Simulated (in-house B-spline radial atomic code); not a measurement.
**Fm⁴⁶⁺: excited configurations**

Wanted: excitation energies of Fm⁴⁶⁺ as differences of total energies (ΔSCF).

Program: in-house B-spline radial atomic code version 1. Level of theory: Dirac-Hartree-Fock, average of configuration, Fermi nucleus, basis-set limit. These are calculated values, not measurements, unless marked.

## (1) Starting point

| Property | Result |
| --- | --- |
| element | fermium (Z = 100) |
| charge | +46 |
| electrons | 54 |
| configuration | [Kr] 4d10 4f8 |
| Hamiltonian | Dirac-Coulomb |
| nucleus | Fermi, rms radius 5.885 fm |

The outer shells:

[Kr] 4d10 4f8
```
[Kr] core
4d [↑↓][↑↓][↑↓][↑↓][↑↓]
4f [↑↓][↑ ][↑ ][↑ ][↑ ][↑ ][↑ ]
```

The boxes draw the filling by Hund's rule, which heavy ions in jj coupling don't follow; these runs average over all states of the configuration.

The run's settings:

```ini
Z = 100
electrons = 54.0
configuration = [Kr] 4d10 4f8
hamiltonian = dirac
method = hf
spin_polarised = False
nucleus = fermi
rms_radius = 5.885171946257791
mass_number = 257
atomic_mass = 257.095105419
speed_of_light = 137.035999084
```

The reference is known from an earlier run: -33563.491738 hartree in all. Up to eight levels, counted from the top:

| orbital | occupation | energy (eV) | <r> (bohr) |
| --- | --- | --- | --- |
| 3d5/2 | 6 | -6470.69 | 0.1261 |
| 4s1/2 | 2 | -3776.33 | 0.2712 |
| 4p1/2 | 2 | -3578.97 | 0.2673 |
| 4p3/2 | 4 | -3161.78 | 0.2996 |
| 4d3/2 | 4 | -2853.30 | 0.2899 |
| 4d5/2 | 6 | -2775.78 | 0.2990 |
| 4f5/2 | 3.42857 | -2400.10 | 0.2739 |
| 4f7/2 | 4.57143 | -2377.57 | 0.2780 |

## (2) [Kr] 4d9 4f8 5s1

Changes to the settings of step 1:

```diff
@@ -2,3 +2,3 @@
 electrons = 54.0
-configuration = [Kr] 4d10 4f8
+configuration = [Kr] 4d9 4f8 5s1
 hamiltonian = dirac
```

From the run's result record (rounded, not every field):

```text
status: converged
iterations: 8
energy [hartree]: {"total": -33533.2495422, "kinetic": 43464.9133827, "nuclear": -84602.6512086, "coulomb": 8058.38526675, "exact_exchange": -453.896983091}
breit [hartree]: {"gaunt": 56.18067, "retardation": -5.806272, "frequency_dependence": -1.500729}
qed [hartree]: {"self_energy": 49.18761, "uehling": -14.07799, "wichmann_kroll": 0.8175865}
recoil [hartree]: 0.03975204
total_with_corrections [hartree]: -33448.4089134
orbitals [hartree, bohr; first row names the columns]:
  - ["name", "occ", "eps", "<r>"]
  - ["1s1/2", 2.0, -5330.2958, 0.012005]
  - ["2s1/2", 2.0, -1095.2435, 0.049446]
  - ["2p1/2", 2.0, -1060.9924, 0.039552]
  - ["2p3/2", 4.0, -845.79465, 0.050886]
  - ["3s1/2", 2.0, -339.79096, 0.12876]
  - ["3p1/2", 2.0, -324.2046, 0.12037]
  - ["3p3/2", 4.0, -272.57939, 0.14014]
  - ["3d3/2", 4.0, -248.76624, 0.12045]
  - ["3d5/2", 6.0, -238.89023, 0.12614]
  - ["4s1/2", 2.0, -139.53639, 0.2706]
  - ["4p1/2", 2.0, -132.21037, 0.26669]
  - ["4p3/2", 4.0, -116.80143, 0.29899]
  - ["4d3/2", 3.6, -105.57612, 0.28888]
  - ["4d5/2", 5.4, -102.70976, 0.29791]
  - ["4f5/2", 3.4286, -88.924379, 0.27267]
  - ["4f7/2", 4.5714, -88.08965, 0.2767]
  - ["5s1/2", 1.0, -72.819055, 0.49085]
sum_r [bohr^k]: {"-1": 846.322, "1": 10.31286, "2": 2.950004}
energy_minus_base [hartree]: 30.2421955
energy_minus_base_with_corrections [hartree]: 30.2825409
```

Wall time 0.61 s (1 thread, shared host).

energy_minus_base is the energy less that of the reference run.

## (3) Run with [Kr] 4d9 4f8 7p1

Changes to the settings of step 2:

```diff
@@ -2,3 +2,3 @@
 electrons = 54.0
-configuration = [Kr] 4d9 4f8 5s1
+configuration = [Kr] 4d9 4f8 7p1
 hamiltonian = dirac
```

Results of the run:

```text
status: converged
iterations: 8
energy [hartree]: {"total": -33489.8631993, "kinetic": 43402.5783621, "nuclear": -84435.925107, "coulomb": 7996.51389813, "exact_exchange": -453.030352536}
breit [hartree]: {"gaunt": 56.12164, "retardation": -5.799417, "frequency_dependence": -1.50373}
qed [hartree]: {"self_energy": 49.10926, "uehling": -14.05385, "wichmann_kroll": 0.8162997}
recoil [hartree]: 0.03969667
total_with_corrections [hartree]: -33405.1333009
orbitals [hartree, bohr; first row names the columns]:
  - ["name", "occ", "eps", "<r>"]
  - ["1s1/2", 2.0, -5331.7007, 0.012005]
  - ["2s1/2", 2.0, -1096.5207, 0.049446]
  - ["2p1/2", 2.0, -1062.3163, 0.03955]
  - ["2p3/2", 4.0, -847.0936, 0.050883]
  - ["3s1/2", 2.0, -340.96217, 0.12875]
  - ["3p1/2", 2.0, -325.41497, 0.12035]
  - ["3p3/2", 4.0, -273.76954, 0.14011]
  - ["3d3/2", 4.0, -249.97849, 0.12042]
  - ["3d5/2", 6.0, -240.0967, 0.12611]
  - ["4s1/2", 2.0, -140.5492, 0.27047]
  - ["4p1/2", 2.0, -133.27491, 0.26645]
  - ["4p3/2", 4.0, -117.8307, 0.29854]
  - ["4d3/2", 3.6, -106.62497, 0.28843]
  - ["4d5/2", 5.4, -103.7487, 0.2974]
  - ["4f5/2", 3.4286, -89.994273, 0.27214]
  - ["4f7/2", 4.5714, -89.155653, 0.27614]
  - ["7p1/2", 0.33333, -30.521958, 1.1398]
  - ["7p3/2", 0.66667, -28.867541, 1.206]
sum_r [bohr^k]: {"-1": 844.6542, "1": 10.99419, "2": 4.238163}
energy_minus_base [hartree]: 73.6285385
energy_minus_base_with_corrections [hartree]: 73.5581535
```

Run time: 0.7 s. Hardware: 1 thread, shared host.

## (4) [Kr] 4d10 4f7 8g1

Changes to the settings of step 3:

```diff
@@ -2,3 +2,3 @@
 electrons = 54.0
-configuration = [Kr] 4d9 4f8 7p1
+configuration = [Kr] 4d10 4f7 8g1
 hamiltonian = dirac
```

Results of the run:

```text
status: converged
iterations: 8
energy [hartree]: {"total": -33493.7651016, "kinetic": 43407.3195395, "nuclear": -84426.024011, "coulomb": 7979.92394333, "exact_exchange": -454.98457346}
breit [hartree]: {"gaunt": 56.17663, "retardation": -5.806953, "frequency_dependence": -1.5032}
qed [hartree]: {"self_energy": 49.10779, "uehling": -14.05284, "wichmann_kroll": 0.8162332}
recoil [hartree]: 0.03971913
total_with_corrections [hartree]: -33408.9877225
orbitals [hartree, bohr; first row names the columns]:
  - ["name", "occ", "eps", "<r>"]
  - ["1s1/2", 2.0, -5331.7775, 0.012005]
  - ["2s1/2", 2.0, -1096.6815, 0.049451]
  - ["2p1/2", 2.0, -1062.445, 0.039555]
  - ["2p3/2", 4.0, -847.26663, 0.050891]
  - ["3s1/2", 2.0, -341.39219, 0.12877]
  - ["3p1/2", 2.0, -325.82264, 0.12037]
  - ["3p3/2", 4.0, -274.19747, 0.14013]
  - ["3d3/2", 4.0, -250.38138, 0.1203]
  - ["3d5/2", 6.0, -240.51055, 0.12598]
  - ["4s1/2", 2.0, -140.97834, 0.27035]
  - ["4p1/2", 2.0, -133.72986, 0.26633]
  - ["4p3/2", 4.0, -118.25772, 0.29834]
  - ["4d3/2", 4.0, -106.93871, 0.28838]
  - ["4d5/2", 6.0, -104.05439, 0.29737]
  - ["4f5/2", 3.0, -90.443469, 0.27179]
  - ["4f7/2", 4.0, -89.600713, 0.27578]
  - ["8g7/2", 0.44444, -17.894516, 1.7503]
  - ["8g9/2", 0.55556, -17.870647, 1.7532]
sum_r [bohr^k]: {"-1": 844.5552, "1": 11.57634, "2": 6.162029}
energy_minus_base [hartree]: 69.7266361
energy_minus_base_with_corrections [hartree]: 69.7037319
```

Wall time 0.85 s (1 thread, shared host).

## (5) Run with [Kr] 4d10 4f7 7g1

Changes to the settings of step 4:

```diff
@@ -2,3 +2,3 @@
 electrons = 54.0
-configuration = [Kr] 4d10 4f7 8g1
+configuration = [Kr] 4d10 4f7 7g1
 hamiltonian = dirac
```

Results of the run:

```text
status: converged
iterations: 8
energy [hartree]: {"total": -33499.3229781, "kinetic": 43412.8450358, "nuclear": -84449.5907867, "coulomb": 7992.46714163, "exact_exchange": -455.044368779}
breit [hartree]: {"gaunt": 56.17673, "retardation": -5.807062, "frequency_dependence": -1.503176}
qed [hartree]: {"self_energy": 49.10767, "uehling": -14.05282, "wichmann_kroll": 0.8162319}
recoil [hartree]: 0.03972874
total_with_corrections [hartree]: -33414.5456849
orbitals [hartree, bohr; first row names the columns]:
  - ["name", "occ", "eps", "<r>"]
  - ["1s1/2", 2.0, -5331.5414, 0.012005]
  - ["2s1/2", 2.0, -1096.4442, 0.049451]
  - ["2p1/2", 2.0, -1062.2081, 0.039555]
  - ["2p3/2", 4.0, -847.0293, 0.050891]
  - ["3s1/2", 2.0, -341.15253, 0.12877]
  - ["3p1/2", 2.0, -325.5832, 0.12037]
  - ["3p3/2", 4.0, -273.95771, 0.14013]
  - ["3d3/2", 4.0, -250.14203, 0.1203]
  - ["3d5/2", 6.0, -240.27107, 0.12598]
  - ["4s1/2", 2.0, -140.74382, 0.27037]
  - ["4p1/2", 2.0, -133.49534, 0.26635]
  - ["4p3/2", 4.0, -118.02655, 0.29837]
  - ["4d3/2", 4.0, -106.70711, 0.28842]
  - ["4d5/2", 6.0, -103.82367, 0.29741]
  - ["4f5/2", 3.0, -90.210607, 0.27184]
  - ["4f7/2", 4.0, -89.368138, 0.27583]
  - ["7g7/2", 0.44444, -23.458498, 1.2815]
  - ["7g9/2", 0.55556, -23.42417, 1.2842]
sum_r [bohr^k]: {"-1": 844.7908, "1": 11.10842, "2": 4.554544}
energy_minus_base [hartree]: 64.1687597
energy_minus_base_with_corrections [hartree]: 64.1457695
```

Wall time 0.86 s (1 thread, shared host).

Radial density 4πr²n(r) and radial functions P(r) = rR(r):

| r (bohr) | 4πr²n | 4f7/2 | 7g9/2 |
| --- | --- | --- | --- |
| 0.00136 | 51.88 | 0.0000 | 0.0000 |
| 0.00209 | 81.08 | 0.0000 | 0.0000 |
| 0.00320 | 116.6 | 0.0000 | 0.0000 |
| 0.00490 | 149.5 | 0.0000 | 0.0000 |
| 0.00750 | 163.2 | 0.0002 | 0.0000 |
| 0.0115 | 150.7 | 0.0010 | 0.0000 |
| 0.0176 | 141.8 | 0.0048 | 0.0000 |
| 0.0270 | 175.8 | 0.0210 | 0.0003 |
| 0.0413 | 194.4 | 0.0814 | 0.0017 |
| 0.0632 | 160.5 | 0.2732 | 0.0094 |
| 0.0969 | 188.6 | 0.7456 | 0.0461 |
| 0.148 | 137.6 | 1.5063 | 0.1761 |
| 0.227 | 112.5 | 2.0385 | 0.4814 |
| 0.348 | 77.37 | 1.5599 | 0.7050 |
| 0.533 | 6.859 | 0.5242 | -0.0538 |
| 0.817 | 0.5746 | 0.0490 | -0.7349 |
| 1.25 | 0.8778 | 0.0007 | 0.9342 |
| 1.92 | 0.2939 | 0.0000 | 0.5438 |
| 2.93 | 0.0002295 | 0.0000 | 0.0153 |
| 4.49 | 4.945e-10 | 0.0000 | 0.0000 |

On the record's full grid the radial density has clear maxima near r = 0.0075, 0.041, 0.097, 0.28, 1.6 bohr.

X-ray form factor of the spherical density:

| sinθ/λ (1/Å) | f (electrons) |
| --- | --- |
| 0 | 54.000 |
| 0.1 | 53.672 |
| 0.2 | 52.775 |
| 0.3 | 51.502 |
| 0.4 | 50.019 |
| 0.6 | 46.583 |
| 0.8 | 42.390 |
| 1 | 37.747 |
| 1.4 | 29.047 |
| 1.8 | 22.382 |
| 2.5 | 16.036 |
| 4 | 10.289 |
| 6 | 5.864 |

## (6) [Kr] 4d10 4f7 6s1

Changes to the settings of step 5:

```diff
@@ -2,3 +2,3 @@
 electrons = 54.0
-configuration = [Kr] 4d10 4f7 7g1
+configuration = [Kr] 4d10 4f7 6s1
 hamiltonian = dirac
```

Results of the run:

```text
status: converged
iterations: 8
energy [hartree]: {"total": -33521.6572942, "kinetic": 43445.8971157, "nuclear": -84532.7960196, "coulomb": 8020.54220718, "exact_exchange": -455.300597512}
breit [hartree]: {"gaunt": 56.21856, "retardation": -5.812471, "frequency_dependence": -1.502393}
qed [hartree]: {"self_energy": 49.148, "uehling": -14.06484, "wichmann_kroll": 0.8168783}
recoil [hartree]: 0.03976397
total_with_corrections [hartree]: -33436.8138027
orbitals [hartree, bohr; first row names the columns]:
  - ["name", "occ", "eps", "<r>"]
  - ["1s1/2", 2.0, -5330.8457, 0.012005]
  - ["2s1/2", 2.0, -1095.8363, 0.049452]
  - ["2p1/2", 2.0, -1061.573, 0.039556]
  - ["2p3/2", 4.0, -846.41278, 0.050893]
  - ["3s1/2", 2.0, -340.62453, 0.12878]
  - ["3p1/2", 2.0, -325.03556, 0.12038]
  - ["3p3/2", 4.0, -273.42459, 0.14015]
  - ["3d3/2", 4.0, -249.59247, 0.12032]
  - ["3d5/2", 6.0, -239.72592, 0.126]
  - ["4s1/2", 2.0, -140.29018, 0.27038]
  - ["4p1/2", 2.0, -133.02345, 0.26642]
  - ["4p3/2", 4.0, -117.56453, 0.29847]
  - ["4d3/2", 4.0, -106.2366, 0.28854]
  - ["4d5/2", 6.0, -103.35607, 0.29754]
  - ["4f5/2", 3.0, -89.732983, 0.27199]
  - ["4f7/2", 4.0, -88.891967, 0.27599]
  - ["6s1/2", 1.0, -45.775575, 0.77596]
sum_r [bohr^k]: {"-1": 845.6232, "1": 10.60456, "2": 3.356055}
energy_minus_base [hartree]: 41.8344436
energy_minus_base_with_corrections [hartree]: 41.8776517
```

Run time: 0.6 s. Hardware: 1 thread, shared host.

## (7) The excitation energies

| net move | configuration | energy above the reference (eV) | with Breit, QED, recoil (eV) | largest <r> (bohr) |
| --- | --- | --- | --- | --- |
| 4d → 5s | [Kr] 4d9 4f8 5s1 | 822.93 | 824.03 | 0.491 |
| 4f → 6s | [Kr] 4d10 4f7 6s1 | 1138.37 | 1139.55 | 0.776 |
| 4f → 7g | [Kr] 4d10 4f7 7g1 | 1746.12 | 1745.50 | 1.28 |
| 4f → 8g | [Kr] 4d10 4f7 8g1 | 1897.36 | 1896.74 | 1.75 |
| 4d → 7p | [Kr] 4d9 4f8 7p1 | 2003.53 | 2001.62 | 1.21 |

Quantum defects of the promoted electron, δ = n − ζ/√(−2ε) with ζ = 47 and ε its orbital energy in hartree:

| promotion | δ |
| --- | --- |
| 4d → 5s | 1.105 |
| 4f → 6s | 1.088 |
| 4f → 7g | 0.135 |
| 4f → 8g | 0.141 |
| 4d → 7p | 0.873 |

**Reading.** The lowest of them is 4d → 5s at 822.93 eV and the highest 4d → 7p at 2003.53 eV. These are averages over configurations, without correlation, not spectroscopic levels.
